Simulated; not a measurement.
# AlGaHO (doublet): from Hartree-Fock to the top rungs at a displaced geometry (v2), cc-pVDZ, part 2 of 2

Gaussian basis; cc-pVDZ, core rule «outside noble gas», up to 20 orbitals frozen. Earlier steps stand in the parts before.

## (7) CCSDT(Q) on ROHF

in.yaml reads:

```yaml
crystal:
  periodic: [false, false, false]
  atoms:
    - {symbol: Al, position_ang: [0.064568, 0.023749, -3.136259]}
    - {symbol: Ga, position_ang: [-0.100306, 0.032123, -0.441665]}
    - {symbol: O, position_ang: [-0.023685, -0.000301, 1.304055]}
    - {symbol: H, position_ang: [0.059423, -0.055571, 2.273869]}
basis:
  gaussian: {orbitals: cc-pVDZ}
magnetization: {spin_polarized: false, initial_magnetization: 1}
correlation: {method: ccsdt_q, electrons: outside_noble_gas}
```

The run is started by

```bash
$ dft run in.yaml --threads 1 --pin off --events-out ev --progress --plain --max-ram 2393MiB
```

Log, shortened:

```text
Functional definition: HF
  name "HF"
  cite "Fock, Z. Phys. 61, 126 (1930) doi:10.1007/BF01340294"
  parent pbe
[...]
1185 factors; integrals over basis functions are off by at most 1.3e-7 eV
[...]
mean field -60968.84465190 eV, -2240.5637147900 hartree, gradient 3.9e-10 eV, S^2 0.750000; 14 other end points of the search recorded, 0 dependent functions left out
[...]
determinant -60968.84465190 eV, -2240.5637147900 hartree, with singles and doubles -60977.27661990 eV, -2240.8735838988 hartree
determinant -60968.84355290 eV, -2240.5636744027 hartree, with singles and doubles -60977.27606362 eV, -2240.8735634559 hartree
determinant -60966.86815125 eV, -2240.4910797310 hartree, with singles and doubles -60975.56756852 eV, -2240.8107774190 hartree
determinant -60965.99724696 eV, -2240.4590745886 hartree, with singles and doubles -60974.64634023 eV, -2240.7769229036 hartree
[...]
determinant -60965.84031676 eV, -2240.4533075103 hartree, with singles and doubles -60974.35114602 eV, -2240.7660747167 hartree
determinant -60968.84465190 eV, -2240.5637147900 hartree, with singles and doubles -60977.27650623 eV, -2240.8735797213 hartree
determinant -60968.84355290 eV, -2240.5636744027 hartree, with singles and doubles -60977.27594385 eV, -2240.8735590542 hartree
[...]
20 core orbitals not correlated, not the lowest: weight in the atoms' cores, before any rotation towards them, 0.738 or more for the frozen orbitals, at most 0.255 for the correlated occupied ones
reference -60968.84465190 eV, -2240.5637147900 hartree; 7, 6 occupied and 37, 38 virtual orbitals, 1185 factors
second order -7.67353622 eV of doubles, -0.03671023 eV of singles
cycle   1  -8.02933123 eV  change   -3.2e-1 eV  update   1.2e-1
[...]
cycle  44  -8.71738494 eV  change   -5.6e-8 eV  update   7.9e-7
perturbative correction -0.02527815 eV, -0.0009289549 hartree
Total energy: -60977.58731498 eV, -2240.8850017324 hartree
```

Wall time 4.4 min (1 thread of Arm Neoverse V2, shared host); peak memory 0.98 GiB.

From the report: correlation -8.7427 eV; T1 0.030; largest double amplitude 0.08.

## (8) CCSDT(Q) on UHF

Edit in.yaml of step 7 so:

```diff
@@ -9,3 +9,3 @@
   gaussian: {orbitals: cc-pVDZ}
-magnetization: {spin_polarized: false, initial_magnetization: 1}
+magnetization: {spin_polarized: true, initial_magnetization: 1}
 correlation: {method: ccsdt_q, electrons: outside_noble_gas}
```

Launched as before.

Log, shortened:

```text
Functional definition: HF
  name "HF"
  cite "Fock, Z. Phys. 61, 126 (1930) doi:10.1007/BF01340294"
  parent pbe
[...]
1185 factors; integrals over basis functions are off by at most 1.3e-7 eV
[...]
mean field -60968.92002530 eV, -2240.5664847114 hartree, gradient 8.9e-10 eV, S^2 0.773364; 19 other end points of the search recorded, 0 dependent functions left out
determinant -60968.92002530 eV, -2240.5664847114 hartree, with singles and doubles -60977.27944446 eV, -2240.8736876994 hartree
determinant -60968.91736176 eV, -2240.5663868281 hartree, with singles and doubles -60977.27899123 eV, -2240.8736710433 hartree
determinant -60967.12309076 eV, -2240.5004485852 hartree, with singles and doubles -60975.42261765 eV, -2240.8054505728 hartree
determinant -60966.82187696 eV, -2240.4893791824 hartree, with singles and doubles -60974.92616832 eV, -2240.7872063963 hartree
[...]
determinant -60965.95689759 eV, -2240.4575917767 hartree, with singles and doubles -60974.36993280 eV, -2240.7667651179 hartree
determinant -60968.92002530 eV, -2240.5664847114 hartree, with singles and doubles -60977.27999310 eV, -2240.8737078616 hartree
determinant -60968.91736176 eV, -2240.5663868281 hartree, with singles and doubles -60977.27951775 eV, -2240.8736903928 hartree
20 core orbitals not correlated, not the lowest: weight in the atoms' cores, before any rotation towards them, 0.736 or more for the frozen orbitals, at most 0.257 for the correlated occupied ones
reference -60968.92002530 eV, -2240.5664847114 hartree; 7, 6 occupied and 37, 38 virtual orbitals, 1185 factors
second order -7.61847395 eV of doubles, -0.00000000 eV of singles
cycle   1  -7.93291538 eV  change   -3.1e-1 eV  update   1.2e-1
[...]
cycle  43  -8.64228278 eV  change    7.6e-7 eV  update   1.5e-6
perturbative correction -0.02959807 eV, -0.0010877091 hartree
Total energy: -60977.59190614 eV, -2240.8851704545 hartree
```

It took 4.4 min on 1 thread of Arm Neoverse V2, shared host; peak memory 0.82 GiB.

From the report: ⟨S²⟩ of the determinant 0.773 (pure doublet: 0.75); correlation -8.6719 eV; T1 0.029; largest double amplitude 0.08.

## (9) CASSCF and MRCISD+Q, 9 electrons in 9 orbitals

Edit in.yaml of step 8 so:

```diff
@@ -9,3 +9,3 @@
   gaussian: {orbitals: cc-pVDZ}
-magnetization: {spin_polarized: true, initial_magnetization: 1}
-correlation: {method: ccsdt_q, electrons: outside_noble_gas}
+magnetization: {spin_polarized: false, initial_magnetization: 1}
+correlation: {method: fic_mrcisd_q, electrons: outside_noble_gas, active_space: {window: {electrons: 9, orbitals: 9}}}
```

The command is unchanged.

Log, shortened:

```text
Functional definition: HF
  name "HF"
  cite "Fock, Z. Phys. 61, 126 (1930) doi:10.1007/BF01340294"
  parent pbe
[...]
677 factors; integrals over basis functions are off by at most 1.4e-3 eV
[...]
mean field -60968.84434536 eV, -2240.5637035249 hartree, gradient 2.1e-6 eV, S^2 0.750000; 6 other end points of the search recorded, 0 dependent functions left out
reference -60968.84434536 eV, -2240.5637035249 hartree; 27, 26 occupied and 37, 38 virtual orbitals, 677 factors
state -60972.44179337 eV, -2240.6959073009 hartree
contracted CI cycle   1: correlation 0.00000000 eV, 0.0000000000 hartree, residual 2.01e1 eV
contracted CI cycle   2: correlation -4.34171489 eV, -0.1595550792 hartree, residual 3.62e0 eV
contracted CI cycle   3: correlation -4.53996356 eV, -0.1668405835 hartree, residual 1.42e0 eV
[...]
contracted CI cycle   4: correlation -5.98445332 eV, -0.2199246033 hartree, residual 4.75e-1 eV
contracted CI cycle   5: correlation -5.98791906 eV, -0.2200519666 hartree, residual 1.71e-1 eV
contracted CI cycle   6: correlation -5.98836869 eV, -0.2200684904 hartree, residual 5.93e-2 eV
contracted CI cycle   7: correlation -5.98842294 eV, -0.2200704839 hartree, residual 2.19e-2 eV
contracted CI cycle   8: correlation -5.98843040 eV, -0.2200707581 hartree, residual 8.31e-3 eV
contracted CI cycle   9: correlation -5.98843141 eV, -0.2200707954 hartree, residual 2.98e-3 eV
contracted CI cycle  10: correlation -5.98843155 eV, -0.2200708002 hartree, residual 1.13e-3 eV
contracted CI cycle  11: correlation -5.98843156 eV, -0.2200708009 hartree, residual 4.30e-4 eV
state -60970.86155875 eV, -2240.6378347498 hartree; corrected -60977.43090157 eV, -2240.8792536457 hartree
state -60972.44179337 eV, -2240.6959073009 hartree; corrected -60977.52557560 eV, -2240.8827328521 hartree
[...]
Total energy: -60977.52557560 eV, -2240.8827328521 hartree
```

It took 73 s on 1 thread of Arm Neoverse V2, shared host; peak memory 0.49 GiB.

From the report: 15,876 determinants; active occupations 1.99, 1.98, 1.97, 1.97, 1.00, 0.03, 0.02, 0.02, 0.02.

## (10) CASSCF and NEVPT2, 9 electrons in 9 orbitals

Edit in.yaml of step 9 so:

```diff
@@ -10,2 +10,2 @@
 magnetization: {spin_polarized: false, initial_magnetization: 1}
-correlation: {method: fic_mrcisd_q, electrons: outside_noble_gas, active_space: {window: {electrons: 9, orbitals: 9}}}
+correlation: {method: sc_nevpt2, electrons: outside_noble_gas, active_space: {window: {electrons: 9, orbitals: 9}}}
```

The command is unchanged.

Log, shortened:

```text
Functional definition: HF
  name "HF"
  cite "Fock, Z. Phys. 61, 126 (1930) doi:10.1007/BF01340294"
  parent pbe
[...]
677 factors; integrals over basis functions are off by at most 1.4e-3 eV
[...]
mean field -60968.84434536 eV, -2240.5637035249 hartree, gradient 2.1e-6 eV, S^2 0.750000; 6 other end points of the search recorded, 0 dependent functions left out
reference -60968.84434536 eV, -2240.5637035249 hartree; 27, 26 occupied and 37, 38 virtual orbitals, 677 factors
state -60972.44179337 eV, -2240.6959073009 hartree
state -60972.44179337 eV, -2240.6959073009 hartree; corrected -60976.04439565 eV, -2240.8283004929 hartree
state -60971.70632955 eV, -2240.6688795041 hartree
state -60971.70632955 eV, -2240.6688795041 hartree; corrected -60976.06371040 eV, -2240.8290102969 hartree
state -60971.70632955 eV, -2240.6688795041 hartree; corrected -60976.06371040 eV, -2240.8290102969 hartree
state -60970.86155875 eV, -2240.6378347498 hartree
state -60970.86155875 eV, -2240.6378347498 hartree; corrected -60976.32715006 eV, -2240.8386915256 hartree
state -60970.86155875 eV, -2240.6378347498 hartree; corrected -60976.32715006 eV, -2240.8386915256 hartree
WARN: the results are in doubt because another end's mean lies 1.580 eV lower, and its corrected mean 0.283 eV higher
Total energy: -60976.32715006 eV, -2240.8386915256 hartree
In doubt: another end's mean lies 1.580 eV lower, and its corrected mean 0.283 eV higher
```

It took 57 s on 1 thread of Arm Neoverse V2, shared host.

From the report: 15,876 determinants; active occupations 1.99, 1.98, 1.98, 1.91, 1.00, 0.06, 0.04, 0.02, 0.02. The program marks this result as in doubt; its last lines say why.

## (11) Misses and costs

The yardstick is UCCSDT(Q), where the cluster series has nearly closed. Rows without a time come out of other runs: HF, MP2 and CCSD of CCSD(T), CCSDT of CCSDT(Q), CASSCF and MRCISD of the multireference runs.

Differences are taken before rounding.

| method | energy from the lowest RHF (kJ/mol) | from UCCSDT(Q) (kJ/mol) | time |
| --- | --- | --- | --- |
| RHF | 0.0 | +844.0 |  |
| UHF | -7.3 | +836.7 |  |
| RMP2 | -743.9 | +100.1 |  |
| UMP2 | -742.3 | +101.7 |  |
| RCCSD | -813.5 | +30.5 |  |
| UCCSD | -813.9 | +30.1 |  |
| RCCSD(T) | -837.7 | +6.4 | 35 s |
| UCCSD(T) | -837.7 | +6.3 | 50 s |
| BCCD(T) | -838.1 | +5.9 | 36 s |
| RCCSDT | -841.1 | +2.9 |  |
| UCCSDT | -841.2 | +2.9 |  |
| RCCSDT(Q) | -843.6 | +0.4 | 4.4 min |
| UCCSDT(Q) | -844.0 | 0 | 4.4 min |
| CASSCF frontier | -347.1 | +496.9 |  |
| MRCISD frontier | -789.1 | +54.9 |  |
| MRCISD+Q frontier | -837.6 | +6.4 | 73 s |

Among the levels timed on like hardware and quicker than the yardstick, those that no quicker one beats, quickest first: RCCSD(T) (35 s, +6.4 kJ/mol); BCCD(T) (36 s, +5.9 kJ/mol); RCCSDT(Q) (4.4 min, +0.4 kJ/mol).

Not comparable, so not listed: CISD; CASSCF and NEVPT2, 9 electrons in 9 orbitals (they don't share determinant, frozen orbitals or solution with the rows shown, or repeat one).

## (12) What came out

The summary covers parts 1 to 2.

```
                         quantity                      value
   UCCSDT(Q) below the RHF energy                 -8.7476 eV
              RMP2 from UCCSDT(Q)              +100.1 kJ/mol
              UMP2 from UCCSDT(Q)              +101.7 kJ/mol
             RCCSD from UCCSDT(Q)               +30.5 kJ/mol
          RCCSD(T) from UCCSDT(Q)                +6.4 kJ/mol
          UCCSD(T) from UCCSDT(Q)                +6.3 kJ/mol
         RCCSDT(Q) from UCCSDT(Q)                +0.4 kJ/mol
 MRCISD+Q frontier from UCCSDT(Q)                +6.4 kJ/mol
levels within 1 kcal/mol (43 meV)  RCCSDT, UCCSDT, RCCSDT(Q)
                    T1 diagnostic                      0.023
```

RCCSD(T) misses by +6.4 kJ/mol, 0.8 % of the correlation energy. These misses are within one basis, not against nature; the frozen cores of restricted and unrestricted runs differ, which can shift their rows.

RCCSDT(Q) reaches 0.4 kJ/mol from the reference in 4.4 min, where UCCSDT(Q) took 4.4 min; the quickest level in the cost chart, RCCSD(T), takes 35 s and misses by 6.4 kJ/mol.
